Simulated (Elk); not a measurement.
# In3Cu (Pm-3m) in Elk: notebook, part 2 of 2

Elk 11.2.3 (patched build). Earlier steps stand in the parts before.

## Step 4: Band structure, PBE

File elk.in:

```
tasks
  0
  21

xctype
  20

rgkmax
  8.0

gmaxvr
  14.0

lmaxapw
  9

lmaxo
  8

nrmtscf
  1.5

nempty
  8

epspot
  1e-06

epsengy
  1e-05

maxscl
  120

stype
  3

swidth
  0.001837466

tforce
  .true.

plot1d
  6 80
  0.0 0.0 0.0
  0.0 0.5 0.0
  0.5 0.5 0.0
  0.0 0.0 0.0
  0.5 0.5 0.5
  0.0 0.5 0.0

sppath
  './'

avec
  8.47120191051 0.00000000000 0.00000000000
  0.00000000000 8.47120191051 0.00000000000
  0.00000000000 0.00000000000 8.47120191051

atoms
  2
  'In.in'
  3
  0.5000000000 0.5000000000 0.0000000000   0.000 0.000 0.000
  0.5000000000 0.0000000000 0.5000000000   0.000 0.000 0.000
  0.0000000000 0.5000000000 0.5000000000   0.000 0.000 0.000
  'Cu.in'
  1
  0.0000000000 0.0000000000 0.0000000000   0.000 0.000 0.000

ngridk
  6 6 6
```

File In.in:

```
 'In'                                       : spsymb
 'indium'                                   : spname
  -49.0000                                  : spzn
   209300.4102                              : spmass
  0.285714E-06    2.6000    54.7600    600    : rminsp, rmt, rmaxsp, nrmt
  16                                        : nstsp
   1   0   1   2.00000  T                   : nsp, lsp, ksp, occsp, spcore
   2   0   1   2.00000  T
   2   1   1   2.00000  T
   2   1   2   4.00000  T
   3   0   1   2.00000  T
   3   1   1   2.00000  T
   3   1   2   4.00000  T
   3   2   2   4.00000  T
   3   2   3   6.00000  T
   4   0   1   2.00000  T
   4   1   1   2.00000  F
   4   1   2   4.00000  F
   4   2   2   4.00000  F
   4   2   3   6.00000  F
   5   0   1   2.00000  F
   5   1   1   1.00000  F
   1                                        : apword
    0.1500   0  F                           : apwe0, apwdm, apwve
   0                                        : nlx
   5                                        : nlorb
   0   2                                    : lorbl, lorbord
    0.1500   0  F                           : lorbe0, lorbdm, lorbve
    0.1500   1  F
   1   2                                    : lorbl, lorbord
    0.1500   0  F                           : lorbe0, lorbdm, lorbve
    0.1500   1  F
   2   2                                    : lorbl, lorbord
    0.1500   0  F                           : lorbe0, lorbdm, lorbve
    0.1500   1  F
   1   2                                    : lorbl, lorbord
    0.1500   0  F                           : lorbe0, lorbdm, lorbve
   -2.7840   0  T
   2   2                                    : lorbl, lorbord
    0.1500   0  F                           : lorbe0, lorbdm, lorbve
   -0.6687   0  T
```

File Cu.in:

```
 'Cu'                                       : spsymb
 'copper'                                   : spname
  -29.0000                                  : spzn
   115837.2717                              : spmass
  0.371391E-06    2.4000    42.9740    500    : rminsp, rmt, rmaxsp, nrmt
  10                                        : nstsp
   1   0   1   2.00000  T                   : nsp, lsp, ksp, occsp, spcore
   2   0   1   2.00000  T
   2   1   1   2.00000  T
   2   1   2   4.00000  T
   3   0   1   2.00000  T
   3   1   1   2.00000  F
   3   1   2   4.00000  F
   3   2   2   4.00000  F
   3   2   3   6.00000  F
   4   0   1   1.00000  F
   1                                        : apword
    0.1500   0  F                           : apwe0, apwdm, apwve
   0                                        : nlx
   5                                        : nlorb
   0   2                                    : lorbl, lorbord
    0.1500   0  F                           : lorbe0, lorbdm, lorbve
    0.1500   1  F
   1   2                                    : lorbl, lorbord
    0.1500   0  F                           : lorbe0, lorbdm, lorbve
    0.1500   1  F
   2   2                                    : lorbl, lorbord
    0.1500   0  F                           : lorbe0, lorbdm, lorbve
    0.1500   1  F
   1   2                                    : lorbl, lorbord
    0.1500   0  F                           : lorbe0, lorbdm, lorbve
   -2.6152   0  T
   2   2                                    : lorbl, lorbord
    0.1500   0  F                           : lorbe0, lorbdm, lorbve
   -0.1918   0  T
```

Potentials or basis: APW+lo.

Command:

```sh
$ OMP_NUM_THREADS=4 elk
```

INFO.OUT:

```text
┌─────────────────────────┐
│ Elk code version 11.2.3 │
└─────────────────────────┘

All units are atomic (Hartree, Bohr, etc.)

┌─────────────────────────────────────────────────┐
│ Ground-state run starting from atomic densities │
└─────────────────────────────────────────────────┘

Lattice vectors :
   8.471201911       0.000000000       0.000000000
   0.000000000       8.471201911       0.000000000
   0.000000000       0.000000000       8.471201911

Reciprocal lattice vectors :
  0.7417111968       0.000000000       0.000000000
   0.000000000      0.7417111968       0.000000000
   0.000000000       0.000000000      0.7417111968

Unit cell volume      :    607.9041381
Brillouin zone volume :   0.4080416597

Muffin-tin inner radius fraction :   0.1000000000E-01

Nuclei treated as point charges

Species : 1 (In)
 parameters loaded from : In.in
 name : indium
 nuclear charge    :   -49.00000000
 electronic charge :    49.00000000
 atomic mass :    209300.4102
 muffin-tin radius :    2.600000000
 number of radial points in muffin-tin :    897
 inner part over the whole radius :   0.9845637000E-02
 number on inner part of muffin-tin    :    645
[... 230 lines left out ...]

Convergence targets achieved

┌──────────────────┐
│ Loop number : 19 │
└──────────────────┘

Energies :
 Fermi                       :     0.22014370872904
 sum of occupied eigenvalues :     -11574.206617736
 electron kinetic            :      20225.665123103
 core electron kinetic       :      19410.123736609
 Coulomb                     :     -38982.716989430
 Coulomb potential           :     -31085.511404685
 nuclear-nuclear             :     -2135.5650041751
 electron-nuclear            :     -42659.902353025
 Madelung                    :     -23439.961287087
 xc potential                :     -714.36033615420
 exchange                    :     -538.42332376286
 correlation                 :     -9.3085311709540
 electron entropic           :    -0.57832796409272E-03
 total energy                :     -19304.784299588
[... 10 lines left out ...]
 core                        :    102.0000000
 valence                     :    74.00000000
 interstitial                :    6.016919578
 muffin-tins (core leakage)
  species : 1 (In)
   atom 1                    :    47.33701850     (  0.1273120566E-03)
   atom 2                    :    47.33701850     (  0.1273120566E-03)
   atom 3                    :    47.33701850     (  0.1273120566E-03)
  species : 2 (Cu)
   atom 1                    :    27.97202491     (  0.1555393304E-03)
 total in muffin-tins        :    169.9830804
 total calculated charge     :    175.9994025
 total charge                :    176.0000000
 error                       :   0.5975139123E-03

┌──────────────────────────────┐
│ Self-consistent loop stopped │
└──────────────────────────────┘

Warning : core states of species 1 leak from the muffin-tin :   0.1273120566E-03

Warning : core states of species 2 leak from the muffin-tin :   0.1555393304E-03

Wrote STATE.OUT

Warning : forces can be off the total's slope at a low rgkmax or by a GGA

Forces :
 species :    1 (In)
  atom :    1
   Hellmann-Feynman          :     0.00000000    0.00000000    0.00000000
   IBS                       :    -0.00000000    0.00000000    0.00000000
   total force               :     0.00000000    0.00000000    0.00000000
   total magnitude           :     0.00000000
  atom :    2
   Hellmann-Feynman          :    -0.00000000    0.00000000    0.00000000
   IBS                       :     0.00000000    0.00000000    0.00000000
   total force               :     0.00000000    0.00000000    0.00000000
   total magnitude           :     0.00000000
  atom :    3
   Hellmann-Feynman          :     0.00000000    0.00000000    0.00000000
   IBS                       :    -0.00000000    0.00000000    0.00000000
   total force               :     0.00000000    0.00000000    0.00000000
   total magnitude           :     0.00000000
 species :    2 (Cu)
  atom :    1
   Hellmann-Feynman          :    -0.00000000    0.00000000    0.00000000
   IBS                       :     0.00000000   -0.00000000    0.00000000
   total force               :     0.00000000   -0.00000000    0.00000000
   total magnitude           :     0.00000000
```

What came out:

| Quantity | Value |
| --- | --- |
| Free energy | -525309.9420 eV |
| Band gap along the path | none (metal or under the smearing width) |
| Density of states at the Fermi level | 2.10 states/eV per cell |

Levels at the corners of the path, in eV from the Fermi level:
```csv
point,band 33,band 34,band 35,band 36,band 37,band 38,band 39,band 40,band 41,band 42
Γ,-2.34,-1.74,-1.74,-1.74,-0.62,-0.62,0.61,5.17,5.17,5.17
X,-2.34,-2.31,-0.60,0.55,0.55,1.06,1.19,1.19,2.37,2.64
M,-2.53,-2.31,-2.22,-2.11,2.35,2.38,3.00,3.00,3.07,3.07
Γ,-2.34,-1.74,-1.74,-1.74,-0.62,-0.62,0.61,5.17,5.17,5.17
R,-2.80,-2.80,-2.28,-2.28,-1.78,-1.78,-1.78,-1.14,9.89,9.89
X,-2.34,-2.31,-0.60,0.55,0.55,1.06,1.19,1.19,2.37,2.64
```

Caveat: spin-orbit coupling is left out, which moves the levels of the heavy elements; some core charge leaks from the spheres.
